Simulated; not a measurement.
**Os: response to strain**

Os is deformed so: zz strain of +2 %. What stress and forces result, by LAPW, PAW and all-electron datasets made for the crystal?

Program: an electronic-structure code. Level of theory: DFT PBEsol, scalar-relativistic. These are calculated values, not measurements.

**1. The starting structure**

It takes space group Fm-3m (No. 225, cubic). Conventional cell: a = 3.890 Å, b = 3.890 Å, c = 3.890 Å, α = 90.00°, β = 90.00°, γ = 90.00°. Os (site symmetry m-3m) is surrounded by 12 Os at 2.75 Å.

Coordinates:

```
Os
1.0
     0.00000    1.94500    1.94500
     1.94500    0.00000    1.94500
     1.94500    1.94500    0.00000
Os
1
Direct
  0.00000 0.00000 0.00000
```

**2. After the deformation**

Space group Fm-3m before, I4/mmm after.

**3. LAPW, all electrons**

The input, input.yaml:

```yaml
crystal:
  lattice:
    - [0.0, 1.945, 1.9839]
    - [1.945, 0.0, 1.9839]
    - [1.945, 1.945, 0.0]
  atoms:
    - { symbol: Os, position: [0.0, 0.0, 0.0] }
kpoints:
  mp_grid: { grid: [14, 14, 14] }
  band_path:
    path:
      - [0.0, 0.0, 0.0]
      - [0.0, 0.5, 0.5]
      - [0.25, 0.75, 0.5]
      - [0.0, 0.5, 0.0]
      - [0.0, 0.0, 0.0]
      - [0.5, 0.5, 0.0]
      - [0.3701460977, 0.6298539023, 0.0]
      - [-0.3701460977, 0.3701460977, 0.0]
      - [0.0, 0.0, 0.0]
    npoints: 5
scf:
  occupations: { method: fermi_dirac, width: 0.05 }
hamiltonian:
  xc: pbesol
  pseudopotentials: { kind: all_electron, lapw: { basis_error: 0.0005 } }
output:
  forces: true
  stress: true
  eigenvalues: true
```

On the command line:

```sh
> dft run input.yaml --threads 1 --pin off --max-ram 3072MiB --backend cpu --events-out ev --progress --plain --runs-dir out
```

Log, cut to the lines that bear on the results:

```text
LAPW: plane waves up to 8.820 Å⁻¹, error target 5.0e-4 eV per atom; small_component_spin mean_spin; Os in spheres of 1.375 Å, 40 of its electrons in bands, Dirac shells []
[...]
Pseudopotentials: kind: all_electron
Pseudopotential: Os, LAPW, valence charge 40, Koelling and Harmon's equation, gaussian nucleus
Functional definition: PBEsol
[...]
Crystal: 1 atoms, lattice volume = 15.010 Å³
Basis set: ecut = 296.40908961110785 eV, 169 PW (Γ), exchange–correlation at level 2
Bands: 24, of which v1, the nominal top of the filled ones, is band 20 counted from 1 (19 counted from 0)
Symmetry: 16 space group operations
Space group: I4/mmm (ITA 139), of the structure as read, at distance tolerance 2.5e-5 Å
k-points: 244 of 2744
[...]
SCF iter   1: F=—  HF=-469292.386539 eV  |F-HF|=—  |Δ(HF+E_count)|=         —  Δρ=2.58e-2  dr2=4.60e-2  ethr=1.14e-4  ⟨swp⟩=3.0  Hψ=37288  notcnv=0
[...]
the basis was enlarged: its passes take 156.5 KiB over the memory plan, 1 of 1 planned eigensolver slots
[...]
SCF iter   8: F=-469292.204837 eV  HF=-469292.204837 eV  |F-HF|=3.00e-8  |Δ(HF+E_count)|=   1.47e-7  Δρ=1.66e-5  dr2=3.37e-8  ethr=1.56e-9  ⟨swp⟩=2.0  Hψ=17155  notcnv=0
[...]
NSCF: frozen V_eff on 41 k-points
SCF converged after 8 iterations
Free energy (F): -469292.204837 eV
[...]
E sigma→0 (E₀):  -469292.199759 eV
Entropy (-TS):   -0.010157 eV (-10.157 meV/atom)
Fermi energy:    29.830780 eV
[...]
--- Forces (eV/Å), atoms counted from 1 ---
  atom   1  Os    -0.00000000     0.00000000     0.00000000
[...]
--- Stress (GPa, compression-positive) ---
      -24.246905       0.000000       0.000000
        0.000000     -24.246905       0.000000
        0.000000       0.000000     -29.406815
  P = ⅓ Tr σ = -25.9669 GPa (-259.669 kbar)
--- Band table (eV; the first three rows and the last of 244) ---
  k-point 0: bands = ["-237.3330", "-237.3314", "-237.3314", "-237.3210", "-237.3115", "-56.5181", "-17.1028", "-17.0806", "-17.0806", "-17.0774", "-17.0740", "-17.0720", "-17.0720", "-15.4684", "-15.4640", "-15.4640", "19.6103", "26.9799", "27.2454", "27.2454", "29.7404", "30.0839", [...]
[...]
```

It took 34 s on 1 thread of Arm Neoverse V2, shared host; peak memory 0.48 GiB.

In short: pressure -25.97 GPa; no gap.

**4. PAW on the default files**

The input, input.yaml:

```yaml
crystal:
  lattice:
    - [0.0, 1.945, 1.9839]
    - [1.945, 0.0, 1.9839]
    - [1.945, 1.945, 0.0]
  atoms:
    - { symbol: Os, position: [0.0, 0.0, 0.0] }
kpoints:
  mp_grid: { grid: [14, 14, 14] }
scf:
  occupations: { method: fermi_dirac, width: 0.05 }
hamiltonian:
  xc: pbesol
  pseudopotentials: { kind: paw }
output:
  forces: true
  stress: true
  eigenvalues: true
  efg: { contact_densities: true }
  write_density: true
  write_potential: true
  elf: true
  volumetric_format: npy
```

On the command line:

```sh
> dft run input.yaml --threads 1 --pin off --max-ram 3072MiB --backend cpu --events-out ev --progress --plain --runs-dir out
```

Log, cut to the lines that bear on the results:

```text
Os: output.efg is read without spin–orbit coupling, which moves field gradients at and beside such atoms by some per cent and up to a factor of two; PAW files take it under magnetization.noncollinear and magnetization.spin_orbit
[...]
Pseudopotentials: kind: paw
Pseudopotential: Os, paw, valence charge 16, recommended cutoff 420 eV (normal)
[... 1 set-up line as earlier in the session ...]
[...]
Crystal: 1 atoms, lattice volume = 15.010 Å³
Basis set: ecut = 420 eV, 291 PW (Γ), exchange–correlation on 40×40×40 points (8 copies of the dense FFT grid, shifted against one another)
Bands: 12, of which v1, the nominal top of the filled ones, is band 8 counted from 1 (7 counted from 0)
[... 2 set-up lines as earlier in the session ...]
k-points: 244 of 2744
[...]
SCF converged after 6 iterations
Free energy (F): -11250.817128 eV
[...]
E sigma→0 (E₀):  -11250.812051 eV
Entropy (-TS):   -0.010155 eV (-10.155 meV/atom)
Fermi energy:    23.570443 eV
[...]
--- Forces (eV/Å), atoms counted from 1 ---
  atom   1  Os     0.00000000     0.00000000     0.00000000
[...]
--- Stress (GPa, compression-positive) ---
      -24.286648       0.000000       0.000000
        0.000000     -24.286648       0.000000
        0.000000      -0.000000     -29.452268
  P = ⅓ Tr σ = -26.0085 GPa (-260.085 kbar)
--- PAW observables at the nuclei: V_zz in 10²¹ V/m², potentials from the cell's mean, atoms counted from 1 ---
  atom   1  Os V_zz =    +0.196000   η = 0.0000   by run symmetry: allowed
            electrostatic potential = -15467.309206 V   contact ρ = 10298568.775408 e/Å³
--- Band table (eV; the first three rows and the last of 244) ---
  k-point 0: bands = ["-62.7790", "-21.7300", "-21.7258", "-21.7258", "13.3443", "20.7184", "20.9838", "20.9838", "23.4792", "23.8227", "37.0343", "41.9407"]
[...]
```

Run time: 4.4 s. Hardware: 1 thread of Arm Neoverse V2, shared host; peak memory 0.37 GiB.

Result: pressure -26.01 GPa; no gap; Vzz Os 0.20 (η = 0.00) (10²¹ V/m²).

The fields are shown in the conventional cell of this run's space group, carried over from its grid by interpolation.

Density in a lattice plane of the grid's cell (edges 2.75 and 3.97 Å, at 0.000 of the third edge), which holds Os.

Values in e/Å³, 12 rows by 8 columns:
```
7.40 5.92 2.33 0.62 0.40 0.62 2.33 5.92
3.70 2.54 0.99 0.43 0.34 0.43 0.99 2.54
0.76 0.62 0.44 0.34 0.31 0.34 0.44 0.62
0.31 0.31 0.32 0.33 0.34 0.33 0.32 0.31
0.20 0.23 0.29 0.36 0.39 0.36 0.29 0.23
0.18 0.21 0.28 0.38 0.43 0.38 0.28 0.21
0.20 0.23 0.29 0.36 0.39 0.36 0.29 0.23
0.31 0.31 0.32 0.33 0.34 0.33 0.32 0.31
0.76 0.62 0.44 0.34 0.31 0.34 0.44 0.62
3.70 2.54 0.99 0.43 0.34 0.43 0.99 2.54
7.40 5.92 2.33 0.62 0.40 0.62 2.33 5.92
7.75 7.34 3.30 0.75 0.44 0.75 3.30 7.34
```
Columns run along the first of these edges and rows up along the second, over one cell in 8 and 12 even steps from the bottom left corner. Atoms in the plane (fractional): Os at (0.00, 0.00).

ELF in the same plane.

Ten even steps from '0' (0.18) to '9' (0.70):
```
4689742242247986
9998521232125899
9985311232113589
6642112333211246
2211223333322112
1112333333333211
1122333333333221
0112233333332211
0011233343332110
0001233444332100
0011233343332110
0112233333332211
1122333333333221
1112333333333211
2211223333322112
6642112333211246
9985311232113589
9998521232125899
4689742242247986
1479852343258974
```
Columns run along the first of these edges and rows up along the second, over one cell in 16 and 20 even steps from the bottom left corner. Atoms in the plane (fractional): Os at (0.00, 0.00).

Both are smooth fields of the valence electrons: close to the nuclei they are not physical.

**5. Datasets made for this crystal**

Edit input.yaml of step 4 so:

```diff
@@ -13,3 +13,3 @@
   xc: pbesol
-  pseudopotentials: { kind: paw }
+  pseudopotentials: { kind: all_electron, datasets: crystal }
 output:
@@ -19,5 +19 @@
   efg: { contact_densities: true }
-  write_density: true
-  write_potential: true
-  elf: true
-  volumetric_format: npy
```

On the command line:

```sh
> dft run input.yaml --threads 1 --pin off --max-ram 3072MiB --backend cpu --events-out ev --progress --plain --runs-dir out
```

Log, cut to the lines that bear on the results:

```text
[...]
Os: output.efg is read without spin–orbit coupling, which moves field gradients at and beside such atoms by some per cent and up to a factor of two; PAW files take it under magnetization.noncollinear and magnetization.spin_orbit
[...]
[... 1 set-up line as earlier in the session ...]
Pseudopotential: Os, paw, valence charge 30, recommended cutoff 300 eV (normal), Koelling and Harmon's equation, gaussian nucleus
[... 1 set-up line as earlier in the session ...]
[...]
Crystal: 1 atoms, lattice volume = 15.010 Å³
Basis set: ecut = 300 eV, 169 PW (Γ), exchange–correlation on 32×32×32 points (8 copies of the dense FFT grid, shifted against one another)
Bands: 8, of which v1, the nominal top of the filled ones, is band 4 counted from 1 (3 counted from 0)
[... 2 set-up lines as earlier in the session ...]
k-points: 244 of 2744
[...]
Fermi energy:    29.830764 eV
[...]
  The terms above E_closure are by the made datasets' own strengths, without shells solved beside the bands.
--- Forces (eV/Å), atoms counted from 1 ---
  atom   1  Os     0.00000000    -0.00000000     0.00000000
[...]
--- Stress (GPa, compression-positive) ---
      -24.247085       0.000000       0.000000
        0.000000     -24.247085       0.000000
        0.000000       0.000000     -29.407144
  P = ⅓ Tr σ = -25.9671 GPa (-259.671 kbar)
  It holds what live shells' own plane waves past their cutoff add
--- PAW observables at the nuclei: V_zz in 10²¹ V/m², potentials from the cell's mean, atoms counted from 1 ---
  atom   1  Os V_zz =    +0.189529   η = 0.0000   by run symmetry: allowed
            electrostatic potential = -15464.478066 V   contact ρ = 10292915.508016 e/Å³
--- Band table (eV; the first three rows and the last of 244) ---
  k-point 0: bands = ["19.6103", "26.9800", "27.2454", "27.2454", "29.7402", "30.0839", "43.2835"]
[...]
```

Run time: 11 s. Hardware: 1 thread of Arm Neoverse V2, shared host; peak memory 0.48 GiB.

Result: pressure -25.97 GPa; no gap; Vzz Os 0.19 (η = 0.00) (10²¹ V/m²).

**6. Side by side**

Stress (GPa, compression positive):

| method | xx | yy | zz | yz | xz | xy |
| --- | --- | --- | --- | --- | --- | --- |
| LAPW | -24.25 | -24.25 | -29.41 | 0.00 | 0.00 | 0.00 |
| PAW | -24.29 | -24.29 | -29.45 | 0.00 | 0.00 | 0.00 |
| crystal datasets | -24.25 | -24.25 | -29.41 | 0.00 | 0.00 | 0.00 |

```
          method  pressure (GPa)  Vzz Os (10²¹ V/m²)  SCF cycles, all passes
            LAPW          -25.97                   –                       8
             PAW          -26.01                0.20                       6
crystal datasets          -25.97                0.19                       7
```

**7. Results**

```
                                 quantity                                                 value
                                 pressure  LAPW -25.97, PAW -26.01, crystal datasets -25.97 GPa
largest shear or deviatoric stress (LAPW)                                              3.44 GPa
```

The largest part of the stress beyond the pressure is 3.44 GPa in size, in the zz component. No run of the undeformed cell stands beside it, so the pressure holds what the given cell had before the change. PAW: stress within 0.05 GPa of LAPW. Crystal datasets: stress within 0.01 GPa of LAPW. Spin-orbit coupling is left out, though the cell holds Os; in elements this heavy it can shift bands and gaps by tenths of an eV.
